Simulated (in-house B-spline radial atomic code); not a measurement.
**F⁺: a fraction of an electron removed from 2p**

The exact energy is linear between whole electron numbers. How far does PBE0 stray from that for F⁺, with charge removed from 2p step by step?

Program: in-house B-spline radial atomic code version 1. Level of theory: non-relativistic PBE0, spin-polarised, spherical fractional occupations, point nucleus, basis-set limit. These are calculated values, not measurements, unless marked.

**Measured values to compare with.**

NIST Atomic Spectra Database reports: ionisation energy of F⁺ 34.9708 eV.

How close the calculation comes is told below.

### 1 The atom as given

* element: fluorine (Z = 9)
* charge: +1
* electrons: 8
* configuration: [He] 2s2 2p4
* Hamiltonian: non-relativistic
* nucleus: point

The outer shells:

[He] 2s2 2p4
```
[He] core
2s [↑↓]
2p [↑↓][↑ ][↑ ]
```

Where spins are not typed, each open shell is filled with up spins first.

### 2 The start, at fraction 0

Settings, as recorded:

```ini
Z = 9
electrons = 8.0
configuration = [He] 2s2 2p4
hamiltonian = nr
method = pbe0
spin_polarised = True
```

The program writes no log. Results of the run, from its result record (rounded, main fields):

```text
{
  "status": "converged",
  "scf [iteration, energy, orbital gradient]": [
    [1, -96.3141265291, 0.241],
    [2, -98.2261243569, 0.177],
    [3, -98.8929280089, 0.0493],
    [4, -98.954788183, 0.013],
    [5, -98.9573023717, 0.00647],
    [6, -98.9586178703, 0.000232],
    [7, -98.9586192051, 6.23e-05],
    [8, -98.9586192485, 2.49e-06],
    [9, -98.9586192485, 4.09e-08]
  ],
  "energy [hartree]": {"total": -98.9586192485, "kinetic": 98.7401285356, "nuclear": -231.847545245, "coulomb": 43.8798997722, "exact_exchange": -2.3329809593, "xc": -7.39812135203},
  "orbitals [hartree, bohr; first row names the columns]": [
    ["name", "occ", "eps", "<r>", "<r^2>", "<1/r>", "r_max", "density_at_nucleus", "spin_orbit_zeta"],
    ["1s up", 1.0, -25.662884, 0.17654, 0.042063, 8.6107, 0.11467, 212.71, "-"],
    ["1s down", 1.0, -25.590702, 0.17604, 0.041785, 8.6273, 0.11455, 213.47, "-"],
    ["2s up", 1.0, -1.962184, 0.95052, 1.0849, 1.5306, 0.7491, 13.032, "-"],
    ["2s down", 1.0, -1.7558613, 0.97509, 1.1471, 1.4892, 0.75859, 12.229, "-"],
    ["2p up", 3.0, -1.213809, 0.96107, 1.1788, 1.3945, 0.67741, "-", 0.0017882],
    ["2p down", 1.0, -0.91892302, 1.0355, 1.3917, 1.3193, 0.70297, "-", 0.0015941]
  ],
  "sum_r [bohr^k]": {"-1": 25.76084, "1": 6.196918, "2": 7.243703},
  "density_at_nucleus [bohr^-3]": 451.4459,
  "spin_density_at_nucleus [bohr^-3]": 0.045073,
  "mass_velocity [hartree]": -0.427493,
  "darwin [hartree]": 0.339859
}
```

It took 0.13 s on 1 thread, shared host.

### 3 0.06 electron removed from 2p

Settings, as recorded:

```ini
Z = 9
electrons = 7.9399999999999995
configuration = [He] 2s2 2p3.94
hamiltonian = nr
method = pbe0
spin_polarised = True
```

Result record:

```text
{
  "status": "converged",
  "iterations": 9,
  "energy [hartree]": {"total": -98.902466082, "kinetic": 98.6864031158, "nuclear": -231.402436166, "coulomb": 43.5187526698, "exact_exchange": -2.32892164877, "xc": -7.37626405263},
  "orbitals [hartree, bohr; first row names the columns]": [
    ["name", "occ", "eps", "<r>"],
    ["1s up", 1.0, -25.714859, 0.17655],
    ["1s down", 1.0, -25.640062, 0.17603],
    ["2s up", 1.0, -2.0069033, 0.94785],
    ["2s down", 1.0, -1.7931662, 0.97289],
    ["2p up", 3.0, -1.2586004, 0.9555],
    ["2p down", 0.94, -0.95289798, 1.0301]
  ],
  "sum_r [bohr^k]": {"-1": 25.71138, "1": 6.108108, "2": 7.08559},
  "energy_minus_base [hartree]": 0.0561531665
}
```

Run time: 0.05 s. Hardware: 1 thread, shared host.

energy_minus_base is the energy less that of the reference run.

### 4 0.25 electron removed from 2p

Settings, as recorded:

```ini
Z = 9
electrons = 7.75
configuration = [He] 2s2 2p3.75
hamiltonian = nr
method = pbe0
spin_polarised = True
```

Result record:

```text
{
  "status": "converged",
  "iterations": 9,
  "energy [hartree]": {"total": -98.7110601489, "kinetic": 98.5028975323, "nuclear": -229.95772941, "coulomb": 42.3679045085, "exact_exchange": -2.31759617269, "xc": -7.30653660667},
  "orbitals [hartree, bohr; first row names the columns]": [
    ["name", "occ", "eps", "<r>"],
    ["1s up", 1.0, -25.883504, 0.17656],
    ["1s down", 1.0, -25.80016, 0.17599],
    ["2s up", 1.0, -2.1509984, 0.93943],
    ["2s down", 1.0, -1.9130702, 0.96591],
    ["2p up", 3.0, -1.4032756, 0.93854],
    ["2p down", 0.75, -1.0623707, 1.0135]
  ],
  "sum_r [bohr^k]": {"-1": 25.55086, "1": 5.833646, "2": 6.608945},
  "energy_minus_base [hartree]": 0.2475591
}
```

It took 0.04 s on 1 thread, shared host.

### 5 0.32 electron removed from 2p

Settings, as recorded:

```ini
Z = 9
electrons = 7.68
configuration = [He] 2s2 2p3.68
hamiltonian = nr
method = pbe0
spin_polarised = True
```

Result record:

```text
{
  "status": "converged",
  "iterations": 9,
  "energy [hartree]": {"total": -98.6352603175, "kinetic": 98.4300917498, "nuclear": -229.412109307, "coulomb": 41.9414863911, "exact_exchange": -2.31403389583, "xc": -7.28069525585},
  "orbitals [hartree, bohr; first row names the columns]": [
    ["name", "occ", "eps", "<r>"],
    ["1s up", 1.0, -25.947177, 0.17657],
    ["1s down", 1.0, -25.860577, 0.17597],
    ["2s up", 1.0, -2.2050202, 0.93635],
    ["2s down", 1.0, -1.9578937, 0.96335],
    ["2p up", 3.0, -1.4576486, 0.93253],
    ["2p down", 0.68, -1.1033997, 1.0076]
  ],
  "sum_r [bohr^k]": {"-1": 25.49023, "1": 5.734995, "2": 6.44191},
  "energy_minus_base [hartree]": 0.323358931
}
```

It took 0.04 s on 1 thread, shared host.

### 6 0.42 electron removed from 2p

Settings, as recorded:

```ini
Z = 9
electrons = 7.58
configuration = [He] 2s2 2p3.58
hamiltonian = nr
method = pbe0
spin_polarised = True
```

Result record:

```text
{
  "status": "converged",
  "iterations": 9,
  "energy [hartree]": {"total": -98.5219645235, "kinetic": 98.3211536728, "nuclear": -228.620297695, "coulomb": 41.3304034853, "exact_exchange": -2.30954005454, "xc": -7.24368393159},
  "orbitals [hartree, bohr; first row names the columns]": [
    ["name", "occ", "eps", "<r>"],
    ["1s up", 1.0, -26.039562, 0.17657],
    ["1s down", 1.0, -25.948207, 0.17595],
    ["2s up", 1.0, -2.283049, 0.93197],
    ["2s down", 1.0, -2.022501, 0.95968],
    ["2p up", 3.0, -1.5363102, 0.92416],
    ["2p down", 0.58, -1.1626369, 0.99932]
  ],
  "sum_r [bohr^k]": {"-1": 25.40226, "1": 5.596248, "2": 6.210691},
  "energy_minus_base [hartree]": 0.436654725
}
```

It took 0.05 s on 1 thread, shared host.

### 7 0.5 electron removed from 2p

Settings, as recorded:

```ini
Z = 9
electrons = 7.5
configuration = [He] 2s2 2p3.5
hamiltonian = nr
method = pbe0
spin_polarised = True
```

Result record:

```text
{
  "status": "converged",
  "iterations": 9,
  "energy [hartree]": {"total": -98.4270404296, "kinetic": 98.2297858634, "nuclear": -227.97645286, "coulomb": 40.8401127084, "exact_exchange": -2.30646354989, "xc": -7.21402259202},
  "orbitals [hartree, bohr; first row names the columns]": [
    ["name", "occ", "eps", "<r>"],
    ["1s up", 1.0, -26.114669, 0.17658],
    ["1s down", 1.0, -26.019417, 0.17593],
    ["2s up", 1.0, -2.3461861, 0.92848],
    ["2s down", 1.0, -2.0746541, 0.95675],
    ["2p up", 3.0, -1.6000662, 0.91762],
    ["2p down", 0.5, -1.2105402, 0.99285]
  ],
  "sum_r [bohr^k]": {"-1": 25.33072, "1": 5.487034, "2": 6.031666},
  "energy_minus_base [hartree]": 0.531578819
}
```

It took 0.07 s on 1 thread, shared host.

### 8 0.53 electron removed from 2p

Settings, as recorded:

```ini
Z = 9
electrons = 7.470000000000001
configuration = [He] 2s2 2p3.47
hamiltonian = nr
method = pbe0
spin_polarised = True
```

Result record:

```text
{
  "status": "converged",
  "iterations": 9,
  "energy [hartree]": {"total": -98.3904532003, "kinetic": 98.1945487314, "nuclear": -227.732641621, "coulomb": 40.6559642709, "exact_exchange": -2.30543145196, "xc": -7.20289312914},
  "orbitals [hartree, bohr; first row names the columns]": [
    ["name", "occ", "eps", "<r>"],
    ["1s up", 1.0, -26.143107, 0.17658],
    ["1s down", 1.0, -26.046372, 0.17592],
    ["2s up", 1.0, -2.3700242, 0.92717],
    ["2s down", 1.0, -2.0943149, 0.95566],
    ["2p up", 3.0, -1.6241625, 0.91521],
    ["2p down", 0.47, -1.2286187, 0.99045]
  ],
  "sum_r [bohr^k]": {"-1": 25.30363, "1": 5.446475, "2": 5.965838},
  "energy_minus_base [hartree]": 0.568166048
}
```

Run time: 0.06 s. Hardware: 1 thread, shared host.

### 9 0.67 electron removed from 2p

Settings, as recorded:

```ini
Z = 9
electrons = 7.33
configuration = [He] 2s2 2p3.33
hamiltonian = nr
method = pbe0
spin_polarised = True
```

Result record:

```text
{
  "status": "converged",
  "iterations": 9,
  "energy [hartree]": {"total": -98.2125000128, "kinetic": 98.0230192665, "nuclear": -226.577873258, "coulomb": 39.7948265899, "exact_exchange": -2.3015152905, "xc": -7.15095732057},
  "orbitals [hartree, bohr; first row names the columns]": [
    ["name", "occ", "eps", "<r>"],
    ["1s up", 1.0, -26.277778, 0.17659],
    ["1s down", 1.0, -26.173959, 0.17589],
    ["2s up", 1.0, -2.4824195, 0.92111],
    ["2s down", 1.0, -2.1867809, 0.95055],
    ["2p up", 3.0, -1.7379537, 0.9042],
    ["2p down", 0.33, -1.3137872, 0.97948]
  ],
  "sum_r [bohr^k]": {"-1": 25.17532, "1": 5.259965, "2": 5.667609},
  "energy_minus_base [hartree]": 0.746119236
}
```

Run time: 0.07 s. Hardware: 1 thread, shared host.

### 10 0.79 electron removed from 2p

Settings, as recorded:

```ini
Z = 9
electrons = 7.21
configuration = [He] 2s2 2p3.21
hamiltonian = nr
method = pbe0
spin_polarised = True
```

Result record:

```text
{
  "status": "converged",
  "iterations": 9,
  "energy [hartree]": {"total": -98.0504137562, "kinetic": 97.866608591, "nuclear": -225.565962377, "coulomb": 39.0548321195, "exact_exchange": -2.29937403959, "xc": -7.10651805027},
  "orbitals [hartree, bohr; first row names the columns]": [
    ["name", "occ", "eps", "<r>"],
    ["1s up", 1.0, -26.395763, 0.1766],
    ["1s down", 1.0, -26.285647, 0.17586],
    ["2s up", 1.0, -2.5802434, 0.91596],
    ["2s down", 1.0, -2.2669279, 0.94618],
    ["2p up", 3.0, -1.8372286, 0.89508],
    ["2p down", 0.21, -1.3878023, 0.97031]
  ],
  "sum_r [bohr^k]": {"-1": 25.06288, "1": 5.103588, "2": 5.423109},
  "energy_minus_base [hartree]": 0.908205492
}
```

Wall time 0.06 s (1 thread, shared host).

### 11 0.96 electron removed from 2p

Settings, as recorded:

```ini
Z = 9
electrons = 7.04
configuration = [He] 2s2 2p3.04
hamiltonian = nr
method = pbe0
spin_polarised = True
```

Result record:

```text
{
  "status": "converged",
  "iterations": 9,
  "energy [hartree]": {"total": -97.8054705533, "kinetic": 97.6299973325, "nuclear": -224.097820216, "coulomb": 38.0045604478, "exact_exchange": -2.29834359497, "xc": -7.04386452254},
  "orbitals [hartree, bohr; first row names the columns]": [
    ["name", "occ", "eps", "<r>"],
    ["1s up", 1.0, -26.566909, 0.17661],
    ["1s down", 1.0, -26.447497, 0.17581],
    ["2s up", 1.0, -2.7211214, 0.90873],
    ["2s down", 1.0, -2.3817659, 0.94],
    ["2p up", 3.0, -1.9805745, 0.88261],
    ["2p down", 0.04, -1.4941694, 0.95764]
  ],
  "sum_r [bohr^k]": {"-1": 24.89976, "1": 4.887278, "2": 5.09298},
  "energy_minus_base [hartree]": 1.1531487
}
```

Wall time 0.06 s (1 thread, shared host).

### 12 1 electron removed from 2p

Settings, as recorded:

```ini
Z = 9
electrons = 7.0
configuration = [He] 2s2 2p3
hamiltonian = nr
method = pbe0
spin_polarised = True
```

Result record:

```text
{
  "status": "converged",
  "iterations": 9,
  "energy [hartree]": {"total": -97.7451986187, "kinetic": 97.571739486, "nuclear": -223.746518815, "coulomb": 37.7572322246, "exact_exchange": -2.2984533008, "xc": -7.02919821388},
  "orbitals [hartree, bohr; first row names the columns]": [
    ["name", "occ", "eps", "<r>"],
    ["1s up", 1.0, -26.607858, 0.17661],
    ["1s down", 1.0, -26.48619, 0.1758],
    ["2s up", 1.0, -2.7546537, 0.90705],
    ["2s down", 1.0, -2.4089929, 0.93854],
    ["2p up", 3.0, -2.0147592, 0.87975]
  ],
  "sum_r [bohr^k]": {"-1": 24.86072, "1": 4.837237, "2": 5.017916},
  "energy_minus_base [hartree]": 1.21342063
}
```

Wall time 0.05 s (1 thread, shared host).

### 13 Energy against the fraction

| fraction | energy change (eV) | less the straight line (eV) | level 2p down (eV) | sum of <r²> (bohr²) |
| --- | --- | --- | --- | --- |
| 0 | 0.0000 | 0.0000 | -25.005 | 7.2437 |
| 0.06 | 1.5280 | -0.4531 | -25.930 | 7.0856 |
| 0.25 | 6.7364 | -1.5183 | -28.909 | 6.6089 |
| 0.32 | 8.7990 | -1.7670 | -30.025 | 6.4419 |
| 0.42 | 11.8820 | -1.9859 | -31.637 | 6.2107 |
| 0.5 | 14.4650 | -2.0444 | -32.940 | 6.0317 |
| 0.53 | 15.4606 | -2.0394 | -33.432 | 5.9658 |
| 0.67 | 20.3029 | -1.8197 | -35.750 | 5.6676 |
| 0.79 | 24.7135 | -1.3714 | -37.764 | 5.4231 |
| 0.96 | 31.3788 | -0.3193 | -40.658 | 5.0930 |
| 1 | 33.0189 | 0.0000 | empty | 5.0179 |

**Reading.** From fraction 0 to 1 the energy changes by 33.019 eV. It sags under the straight line by up to 2.04 eV (at 0.5); exact theory is straight between whole electron numbers, so this convex bend is an error (delocalisation) that favours fractional charges. Slater's transition state, the slope from the orbital energy at fraction 0.5 (Janak's theorem), gives 32.940 eV for the whole step. The tabulated ionisation energy is 34.9708 ± 0.00012 eV (measured; NIST Atomic Spectra Database), so the whole step is off by -1.95 eV, and minus the highest level at fraction 0 (25.005 eV) by -9.97 eV. Open shells are averaged (over orientations, and over spins where the run is restricted), while tables refer to the lowest levels. Here exact exchange is taken at spherical fractional occupations, which leaves self-interaction in open p, d and f shells; that spoils the energies somewhat, at whole numbers too.
